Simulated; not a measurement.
# CH2ClI (chloroiodomethane): wB97X/def2-SVPD (core potential)

Aim: the vertical singlet–triplet gap of CH2ClI (chloroiodomethane) at wB97X/def2-SVPD (core potential), from 2 runs. 

The calculation is run with an electronic-structure code.

71 further runs of the same task are left out: 3 that didn't finish, 68 set aside as unsound or not needed.

**Experimental background.**

Chloroiodomethane has been studied in the gas phase by photoionisation. Mass-analysed threshold ionisation in earlier work gave an adiabatic ionisation energy of 9.7506 ± 0.0006 eV [1]. The onset of the parent-ion yield, measured with synchrotron radiation on an effusive beam at 298 K, is 9.71 ± 0.01 eV [1]. The source regards the two as consistent [1], though they differ by 0.04 eV, more than the stated uncertainties. The electron is removed from the iodine nonbonding orbitals, leaving the cation in its ground state [1].

Photoionisation efficiency curves from the same beam experiment gave appearance energies for the fragment ions. Loss of iodine, forming CH₂Cl⁺, begins at 10.79 ± 0.01 eV, and loss of chlorine, forming CH₂I⁺, at 11.66 ± 0.03 eV [1]. The source attributes the former to direct breaking of the C–I bond [1]. Spin–orbit coupling in the free iodine atom lowers this threshold by roughly 0.3 eV relative to a calculation that omits it.

I⁺ appears at 13.15 ± 0.19 eV and ICl⁺ at 15.01 ± 0.02 eV [1]. Both lie above the adiabatic thresholds calculated for barrierless dissociation, ICl⁺ by much the more [1], and they are upper limits to the reaction energies.

For the electronic ground state, earlier experimental work gave a C–Cl length of 1.774 Å, a C–I length of 2.137 Å and a Cl–C–I angle of 112.5° [1].

Sources

[1] "VUV Photofragmentation of Chloroiodomethane: The Iso-CH2I–Cl and Iso-CH2Cl–I Radical Cation Formation" (2020, doi:10.1021/acs.jpca.0c05754)

This is context; the session makes no direct comparison.

## Step 1: The structure to begin with

CH2ClI has 5 atoms, charge 0, and is taken as a singlet. SMILES: `ClCI`. Geometry: relaxed at PBE0-D4/def2-TZVP.

Bond lengths: Cl1–C2 1.754 Å, C2–I3 2.135 Å, C2–H4 1.085 Å, C2–H5 1.085 Å. Angles: Cl1–C2–I3 113.9°, Cl1–C2–H4 109.1°, Cl1–C2–H5 109.1°, I3–C2–H4 106.6°, I3–C2–H5 106.6°, H4–C2–H5 111.6°.

## Step 2: A single-point energy at wB97X/def2-SVPD (core potential)

job.yaml reads:

```yaml
crystal:
  periodic: [false, false, false]
  atoms:
    - {symbol: Cl, position_ang: [-1.482060, 0.193760, 0.868050]}
    - {symbol: C, position_ang: [-0.060630, 0.102140, -0.155090]}
    - {symbol: I, position_ang: [1.553870, -1.000400, 0.702870]}
    - {symbol: H, position_ang: [0.310770, 1.105040, -0.335830]}
    - {symbol: H, position_ang: [-0.321930, -0.400540, -1.080000]}
basis:
  gaussian:
    orbitals: def2-SVPD
hamiltonian:
  xc: {name: wB97X}
accuracy: high
output: {orbitals: {seedname: orbitals}}
```

Started as:

```console
$ dft run job.yaml --threads 1 --pin off --max-ram 3480MiB --events-out events.jsonl --progress --plain --runs-dir runs
```

The program printed:

```text
Warning: RAYON_NUM_THREADS=1 ignored (pool sized by the plan → 1); use --threads N
Functional definition: wB97X
  name "wB97X"
  parameter omega = 0.3/bohr
  parameter cx = 0.157706
  parameter cx1 = 0.726479
  parameter cx2 = 1.04760
  parameter cx3 = -5.70635
  parameter cx4 = 13.2794
  parameter css1 = -4.33879
  parameter css2 = 18.2308
  parameter css3 = -31.7430
  parameter css4 = 17.2901
  parameter cos1 = 2.37031
  parameter cos2 = -11.3995
  parameter cos3 = 6.58405
  parameter cos4 = -3.78132
  exchange = spin_sum(e_x_unif_sr(omega)*poly(b97_u_x, 1 - cx, cx1, cx2, cx3, cx4)) + cx*exact_x_sr(omega)
      + exact_x_lr(omega)
  correlation = spin_sum(e_c_pw_same_spin*poly(b97_u_same, 1, css1, css2, css3, css4))
      + integral(e_c_pw_opposite_spin*poly(b97_u_opposite, 1, cos1, cos2, cos3, cos4))
2041 factors; integrals over basis functions are off by at most 4.1e-9 eV
485 factors; integrals over basis functions are off by at most 2.0e-9 eV
mean field evaluation 1: about -21688.9502 eV, gradient 1.1e1 eV
mean field evaluation 2: about -21689.2482 eV, gradient 4.6e0 eV
mean field evaluation 4: about -21689.3043 eV, gradient 5.9e-1 eV
mean field evaluation 8: about -21689.3730 eV, gradient 3.4e-2 eV
mean field evaluation 16: about -21689.3730 eV, gradient 4.3e-5 eV
mean field -21689.37303698 eV, -797.0697575239 hartree, gradient 3.6e-8 eV, S^2 0.000000; 0 other end points of the search recorded, 0 dependent functions left out
reference -21689.37303297 eV, -797.0697573767 hartree; 25, 25 occupied and 73, 73 virtual orbitals, 2041 factors
Total energy: -21689.37303297 eV, -797.0697573767 hartree
```

Wall time 38 s (1 thread of Arm Neoverse V1, shared host); peak memory 0.58 GiB.

## Step 3: The triplet, same level

input.yaml reads:

```yaml
crystal:
  periodic: [false, false, false]
  atoms:
    - {symbol: Cl, position_ang: [-1.482060, 0.193760, 0.868050]}
    - {symbol: C, position_ang: [-0.060630, 0.102140, -0.155090]}
    - {symbol: I, position_ang: [1.553870, -1.000400, 0.702870]}
    - {symbol: H, position_ang: [0.310770, 1.105040, -0.335830]}
    - {symbol: H, position_ang: [-0.321930, -0.400540, -1.080000]}
basis:
  gaussian:
    orbitals: def2-SVPD
magnetization:
  spin_polarized: true
  initial_magnetization: 2
hamiltonian:
  xc: {name: wB97X}
accuracy: high
output:
  orbitals: {seedname: orbitals}
```

Started as:

```console
$ dft run input.yaml --threads 1 --pin off --max-ram 3480MiB --events-out events.jsonl --progress --plain --runs-dir runs
```

The program printed:

```text
Warning: RAYON_NUM_THREADS=1 ignored (pool sized by the plan → 1); use --threads N
[... 17 set-up lines as earlier in the session ...]
      + exact_x_lr(omega)
[... 1 set-up line as earlier in the session ...]
      + integral(e_c_pw_opposite_spin*poly(b97_u_opposite, 1, cos1, cos2, cos3, cos4))
2041 factors; integrals over basis functions are off by at most 4.1e-9 eV
485 factors; integrals over basis functions are off by at most 2.0e-9 eV
mean field evaluation 1: about -21683.7924 eV, gradient 1.3e1 eV
mean field evaluation 2: about -21684.4521 eV, gradient 8.6e0 eV
mean field evaluation 4: about -21684.9001 eV, gradient 9.0e-1 eV
mean field evaluation 8: about -21685.0133 eV, gradient 1.9e-1 eV
mean field evaluation 16: about -21685.0157 eV, gradient 2.7e-3 eV
mean field evaluation 32: about -21685.0157 eV, gradient 5.0e-8 eV
mean field -21685.01566703 eV, -796.9096271316 hartree, gradient 3.7e-8 eV, S^2 2.006609; 3 other end points of the search recorded, 0 dependent functions left out
reference -21685.01566510 eV, -796.9096270608 hartree; 26, 24 occupied and 72, 74 virtual orbitals, 2041 factors
Total energy: -21685.01566510 eV, -796.9096270608 hartree
```

It took 3.2 min on 1 thread of Arm Neoverse V1, shared host; peak memory 0.99 GiB.

## Step 4: Summary of results

Level: wB97X/def2-SVPD (core potential).

| quantity | value |
| --- | --- |
| singlet: total energy | -797.06976 Eh |
| singlet: HOMO energy | -9.95 eV |
| singlet: LUMO energy | 0.52 eV |
| singlet: HOMO–LUMO gap | 10.46 eV |
| triplet: total energy | -796.90963 Eh |
| triplet: HOMO energy (highest over α and β) | -5.75 eV |
| triplet: LUMO energy (lowest over α and β) | -4.07 eV |
| triplet: ⟨S²⟩ | 2.007 |
| vertical energy of the triplet above the singlet | 4.357 eV |

At this shape the triplet lies 4.36 eV (420 kJ/mol) above the singlet.
